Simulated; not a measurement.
# Cs2YAuI6: a frozen normal mode, part 2 of 2

This session takes Cs2YAuI6 and sets out to trace the energy along mode 1.

DFT PBEsol, scalar-relativistic, plane waves, PAW. Earlier steps stand in the parts before.

### 12 x = 0.250 Å

input.yaml reads:

```yaml
crystal:
  lattice:
    - [0.0, 5.9286145131, 5.9286145131]
    - [5.9286145131, 0.0, 5.9286145131]
    - [5.9286145131, 5.9286145131, 0.0]
  atoms:
    - { symbol: Cs, position: [0.75, 0.75, 0.75] }
    - { symbol: Cs, position: [0.25, 0.25, 0.25] }
    - { symbol: "Y", position: [0.0, 0.0, 0.0] }
    - { symbol: Au, position: [0.5, 0.5, 0.5] }
    - { symbol: I, position: [0.7269879797, 0.2308436521, 0.2730120203] }
    - { symbol: I, position: [0.2308436521, 0.2730120203, 0.7691563479] }
    - { symbol: I, position: [0.2730120203, 0.7691563479, 0.7269879797] }
    - { symbol: I, position: [0.2519278362, 0.7480721638, 0.2519278362] }
    - { symbol: I, position: [0.7480721638, 0.2519278362, 0.7480721638] }
    - { symbol: I, position: [0.7691563479, 0.7269879797, 0.2308436521] }
basis:
  ecutwfc: 420
kpoints:
  mp_grid: { grid: [4, 4, 4] }
hamiltonian:
  xc: pbesol
scf:
  occupations: { method: gaussian, width: 0.05 }
output:
  forces: true
  stress: true
  eigenvalues: true
```

Run with:

```sh
$ dft run input.yaml --threads 2 --pin off --max-ram 5120MiB --backend cpu --events-out ev --progress --plain --runs-dir out
```

What it wrote (excerpt; [...] marks lines left out):

```text
[...]
SCF converged after 7 iterations
Free energy (F): -72578.810395 eV
[...]
E sigma→0 (E₀):  -72578.810395 eV
Fermi energy:    6.181273 eV
[...]
--- Forces (eV/Å), atoms counted from 1 ---
  atom   1  Cs     0.00000000     0.00000000     0.00000000
  atom   2  Cs     0.00000000     0.00000000     0.00000000
  atom   3  Y     -0.00000000     0.00000000     0.00000000
  atom   4  Au     0.00000000     0.00000000    -0.00000000
  atom   5  I     -0.02039942    -0.00000000    -0.03215523
  atom   6  I      0.03215523     0.00000000    -0.02039942
  atom   7  I      0.02039942     0.00000000     0.03215523
  atom   8  I      0.00000000    -0.00101297     0.00000000
[...]
--- Stress (GPa, compression-positive) ---
       -0.154626       0.000000       0.000000
       -0.000000       0.046815       0.000000
       -0.000000       0.000000      -0.154626
  P = ⅓ Tr σ = -0.0875 GPa (-0.875 kbar)
--- Band table (eV; the first three rows and the last of 14) ---
[...]
```

Run time: 16 s. Hardware: 2 threads of Arm Neoverse V1, shared host; peak memory 1 GiB.

### 13 Variant: ecutrho_ratio 12, lower_state_search off, accuracy low

Edit input.yaml of step 12 so:

```diff
@@ -18,2 +18,3 @@
   ecutwfc: 420
+  ecutrho_ratio: 12
 kpoints:
@@ -24,5 +25,7 @@
   occupations: { method: gaussian, width: 0.05 }
+  lower_state_search: "off"
 output:
   forces: true
+  eigenvalues: true
   stress: true
-  eigenvalues: true
+accuracy: low
```

Run with:

```sh
$ dft run input.yaml --threads 2 --pin off --max-ram 5120MiB --backend cpu --events-out ev --progress --plain --runs-dir out
```

What it wrote (excerpt; [...] marks lines left out):

```text
Warning: RAYON_NUM_THREADS=2 ignored (pool sized by the plan → 2); use --threads N
[...]
[... 6 set-up lines as earlier in the session ...]
[...]
Crystal: 10 atoms, lattice volume = 416.763 Å³
Basis set: ecut = 420 eV, 8099 PW (Γ), exchange–correlation on 200×200×200 points (8 copies of the dense FFT grid, shifted against one another)
Bands: 90, of which v1, the nominal top of the filled ones, is band 75 counted from 1 (74 counted from 0)
[... 1 set-up line as earlier in the session ...]
[...]
SCF iter   7: F=-72578.810221 eV  HF=-72578.810221 eV  |F-HF|=3.31e-8  |Δ(HF+E_count)|=   3.37e-7  Δρ=3.02e-6  dr2=5.62e-8  ethr=6.67e-11  ⟨swp⟩=13.5  Hψ=5589  notcnv=0
[...]
SCF converged after 7 iterations
Free energy (F): -72578.810221 eV
[...]
E sigma→0 (E₀):  -72578.810221 eV
Fermi energy:    6.181272 eV
[...]
--- Forces (eV/Å), atoms counted from 1 ---
  atom   1  Cs     0.00000000     0.00000000     0.00000000
  atom   2  Cs     0.00000000     0.00000000     0.00000000
  atom   3  Y     -0.00000000     0.00000000     0.00000000
  atom   4  Au     0.00000000     0.00000000    -0.00000000
  atom   5  I     -0.02039139     0.00000000    -0.03215399
  atom   6  I      0.03215399     0.00000000    -0.02039139
  atom   7  I      0.02039139     0.00000000     0.03215399
  atom   8  I      0.00000000    -0.00100816     0.00000000
[...]
--- Stress (GPa, compression-positive) ---
       -0.154642       0.000000       0.000000
       -0.000000       0.046798       0.000000
       -0.000000       0.000000      -0.154642
  P = ⅓ Tr σ = -0.0875 GPa (-0.875 kbar)
--- Band table (eV; the first three rows and the last of 14) ---
[...]
```

Wall time 18 s (2 threads of Arm Neoverse V1, shared host); peak memory 1.8 GiB.

```tsv
run	ending	energy change	pressure (GPa)	gap (eV)	force (eV/Å)	cycles	time
step 12	converged	0	-0.1	1.17	0.04	7	16 s
variant	converged	0.0 meV/atom	-0.1	1.17	0.04	7	18 s
```

Changing the numerical grids, search for lower states and accuracy level hardly moves the energy: 0.0 meV/atom.

### 14 x = 0.150 Å

input.yaml reads:

```yaml
crystal:
  lattice:
    - [0.0, 5.9286145131, 5.9286145131]
    - [5.9286145131, 0.0, 5.9286145131]
    - [5.9286145131, 5.9286145131, 0.0]
  atoms:
    - { symbol: Cs, position: [0.75, 0.75, 0.75] }
    - { symbol: Cs, position: [0.25, 0.25, 0.25] }
    - { symbol: "Y", position: [0.0, 0.0, 0.0] }
    - { symbol: Au, position: [0.5, 0.5, 0.5] }
    - { symbol: I, position: [0.7354216533, 0.2392773257, 0.2645783467] }
    - { symbol: I, position: [0.2392773257, 0.2645783467, 0.7607226743] }
    - { symbol: I, position: [0.2645783467, 0.7607226743, 0.7354216533] }
    - { symbol: I, position: [0.2519278362, 0.7480721638, 0.2519278362] }
    - { symbol: I, position: [0.7480721638, 0.2519278362, 0.7480721638] }
    - { symbol: I, position: [0.7607226743, 0.7354216533, 0.2392773257] }
basis:
  ecutwfc: 420
kpoints:
  mp_grid: { grid: [4, 4, 4] }
hamiltonian:
  xc: pbesol
scf:
  occupations: { method: gaussian, width: 0.05 }
output:
  forces: true
  stress: true
  eigenvalues: true
  write_density: true
  write_potential: true
  elf: true
  volumetric_format: npy
```

Run with:

```sh
$ dft run input.yaml --threads 2 --pin off --max-ram 5120MiB --backend cpu --events-out ev --progress --plain --runs-dir out
```

What it wrote (excerpt; [...] marks lines left out):

```text
Warning: RAYON_NUM_THREADS=2 ignored (pool sized by the plan → 2); use --threads N
[...]
[... 6 set-up lines as earlier in the session ...]
[...]
Crystal: 10 atoms, lattice volume = 416.763 Å³
Basis set: ecut = 420 eV, 8099 PW (Γ), exchange–correlation on 120×120×120 points (8 copies of the dense FFT grid, shifted against one another)
Bands: 90, of which v1, the nominal top of the filled ones, is band 75 counted from 1 (74 counted from 0)
[... 1 set-up line as earlier in the session ...]
[...]
SCF iter   7: F=-72578.798230 eV  HF=-72578.798230 eV  |F-HF|=3.79e-8  |Δ(HF+E_count)|=   3.52e-7  Δρ=3.51e-6  dr2=6.35e-8  ethr=6.67e-11  ⟨swp⟩=19.5  Hψ=10592  notcnv=0
[...]
SCF converged after 7 iterations
Free energy (F): -72578.798230 eV
[...]
E sigma→0 (E₀):  -72578.798230 eV
Fermi energy:    6.172587 eV
[...]
--- Forces (eV/Å), atoms counted from 1 ---
  atom   1  Cs     0.00000000     0.00000000     0.00000000
  atom   2  Cs     0.00000000     0.00000000     0.00000000
  atom   3  Y     -0.00000000     0.00000000     0.00000000
  atom   4  Au     0.00000000     0.00000000    -0.00000000
  atom   5  I     -0.00852761    -0.00000000    -0.02640624
  atom   6  I      0.02640624     0.00000000    -0.00852761
  atom   7  I      0.00852761    -0.00000000     0.02640624
  atom   8  I     -0.00000000    -0.00176449     0.00000000
[...]
--- Stress (GPa, compression-positive) ---
       -0.059172       0.000000       0.000000
        0.000000       0.013924       0.000000
       -0.000000       0.000000      -0.059172
  P = ⅓ Tr σ = -0.0348 GPa (-0.348 kbar)
--- Band table (eV; the first three rows and the last of 14) ---
[...]
```

It took 25 s on 2 threads of Arm Neoverse V1, shared host; peak memory 1 GiB.

The maps below are laid out on this run's own conventional cell (a, b, c = 8.384, 8.384, 11.857 Å).

Density in a lattice plane of the grid's cell (edges 8.38 and 11.86 Å, at 0.000 of the third edge), which holds Cs and Y and Au and I.

Ten even steps from '0' (0.00 e/Å³) to '9' (19.03 e/Å³):
```
1000000000000000
0000000000000000
0000000000000000
1000000000000000
9300000000000003
2000000000000000
0000000000000000
0000000000000000
3100000000000001
7300000000000003
3100000000000001
0000000000000000
0000000000000000
2000000000000000
9300000000000003
1000000000000000
0000000000000000
0000000000000000
1000000000000000
1100000000000001
```
Columns run along the first of these edges and rows up along the second, over one cell in 16 and 20 even steps from the bottom left corner. Atoms in the plane (fractional): Cs at (0.50, 0.25), Cs at (0.50, 0.75), Y at (0.00, 0.00), Au at (0.00, 0.50), I at (0.00, 0.25), I at (0.00, 0.75).

ELF in the same plane.

Ten even steps from '0' (0.01) to '9' (0.88):
```
9810000000000018
2100000010000001
8862003898300268
5686029979920686
6488039505930884
4686029979920686
6641004898400146
2210000010000012
6521000000000125
8631000000000136
6521000000000125
2210000010000012
6641004898400146
4686029979920686
6488039505930884
5686029979920686
8862003898300268
2100000010000001
9810000000000018
3940100000001049
```
Columns run along the first of these edges and rows up along the second, over one cell in 16 and 20 even steps from the bottom left corner. Atoms in the plane (fractional): Cs at (0.50, 0.25), Cs at (0.50, 0.75), Y at (0.00, 0.00), Au at (0.00, 0.50), I at (0.00, 0.25), I at (0.00, 0.75).

Both are smooth fields of the valence electrons: close to the nuclei they are not physical.

Maxima of ELF outside the ion cores: 0.80 beside I, off the lines to its neighbours, 1.4 Å from I.

### 15 At x = 0.050 Å

input.yaml reads:

```yaml
crystal:
  lattice:
    - [0.0, 5.9286145131, 5.9286145131]
    - [5.9286145131, 0.0, 5.9286145131]
    - [5.9286145131, 5.9286145131, 0.0]
  atoms:
    - { symbol: Cs, position: [0.75, 0.75, 0.75] }
    - { symbol: Cs, position: [0.25, 0.25, 0.25] }
    - { symbol: "Y", position: [0.0, 0.0, 0.0] }
    - { symbol: Au, position: [0.5, 0.5, 0.5] }
    - { symbol: I, position: [0.743855327, 0.2477109994, 0.256144673] }
    - { symbol: I, position: [0.2477109994, 0.256144673, 0.7522890006] }
    - { symbol: I, position: [0.256144673, 0.7522890006, 0.743855327] }
    - { symbol: I, position: [0.2519278362, 0.7480721638, 0.2519278362] }
    - { symbol: I, position: [0.7480721638, 0.2519278362, 0.7480721638] }
    - { symbol: I, position: [0.7522890006, 0.743855327, 0.2477109994] }
basis:
  ecutwfc: 420
kpoints:
  mp_grid: { grid: [4, 4, 4] }
hamiltonian:
  xc: pbesol
scf:
  occupations: { method: gaussian, width: 0.05 }
output:
  forces: true
  stress: true
  eigenvalues: true
```

Run with:

```sh
$ dft run input.yaml --threads 2 --pin off --max-ram 5120MiB --backend cpu --events-out ev --progress --plain --runs-dir out
```

What it wrote (excerpt; [...] marks lines left out):

```text
[...]
SCF converged after 7 iterations
Free energy (F): -72578.790696 eV
[...]
E sigma→0 (E₀):  -72578.790696 eV
Fermi energy:    6.166012 eV
[...]
--- Forces (eV/Å), atoms counted from 1 ---
  atom   1  Cs     0.00000000     0.00000000    -0.00000000
  atom   2  Cs     0.00000000     0.00000000    -0.00000000
  atom   3  Y     -0.00000000     0.00000000     0.00000000
  atom   4  Au     0.00000000     0.00000000    -0.00000000
  atom   5  I     -0.00264784    -0.00000000    -0.01004862
  atom   6  I      0.01004862     0.00000000    -0.00264784
  atom   7  I      0.00264784    -0.00000000     0.01004862
  atom   8  I      0.00000000    -0.00191209    -0.00000000
[...]
--- Stress (GPa, compression-positive) ---
       -0.009942       0.000000       0.000000
        0.000000      -0.001779       0.000000
       -0.000000       0.000000      -0.009942
  P = ⅓ Tr σ = -0.0072 GPa (-0.072 kbar)
--- Band table (eV; the first three rows and the last of 14) ---
[...]
```

Wall time 16 s (2 threads of Arm Neoverse V1, shared host); peak memory 1 GiB.

### 16 All points together

The scan, with free energies counted from the undisturbed cell:

```tsv
x (Å)	ΔE (meV/cell)	force along the mode (eV/Å)	pressure (GPa)	gap on the mesh (eV)
-0.400	-35.3	-0.036	-0.2	1.25
-0.200	-14.3	-0.124	-0.1	1.15
0.000	0.0	0.000	0.0	1.11
0.050	-1.0	0.040	0.0	1.11
0.100	-4.0	0.076	0.0	1.12
0.150	-8.5	0.106	0.0	1.13
0.250	-20.7	0.129	-0.1	1.17
0.300	-26.9	0.117	-0.1	1.20
0.350	-32.1	0.087	-0.2	1.23
```

Not run, since symmetry makes them alike: 0.400 repeats -0.400, -0.300 repeats 0.300, 0.200 repeats -0.200, -0.100 repeats 0.100. Energy, pressure and gap are the same there.

### 17 Results

This closing draws on all 2 parts.

| quantity | value |
| --- | --- |
| harmonic wavenumber of the mode | 21i cm⁻¹ |
| the same from the force at an amplitude of 0.050 Å | 21i cm⁻¹ |
| lowest sampled point | 35.3 meV/cell below the start, at x = -0.400 Å |
| step 6, run with ecutwfc 250 eV, occupations.method fermi_dirac, occupations.width 0.1, lower_state_search light (against step 5) | +705.7 meV/atom; the gap on the mesh goes from 1.20 to 1.23 eV; the largest force goes from 0.04 to 0.08 eV/Å |
| step 8, run with hubbard.sites [{species: Au, l: f, u_eff: 4.0}] (against step 7) | refused |
| step 13, run with ecutrho_ratio 12, lower_state_search off, accuracy low (against step 12) | 0.0 meV/atom |

**Reading.** The force at the smallest amplitude gives 21i cm⁻¹ against 21i cm⁻¹ from the phonon run, so the curve is close to a parabola there. As the imaginary wavenumber says, the energy falls along the mode, by 35.3 meV/cell at x = -0.400 Å, the end of the range, so the minimum lies farther out. Cell and other modes are frozen, so the relaxed gain would be larger. The gap on the mesh stays between 1.11 and 1.25 eV. These runs have no spin-orbit coupling; with Au, I it would split and shift bands.
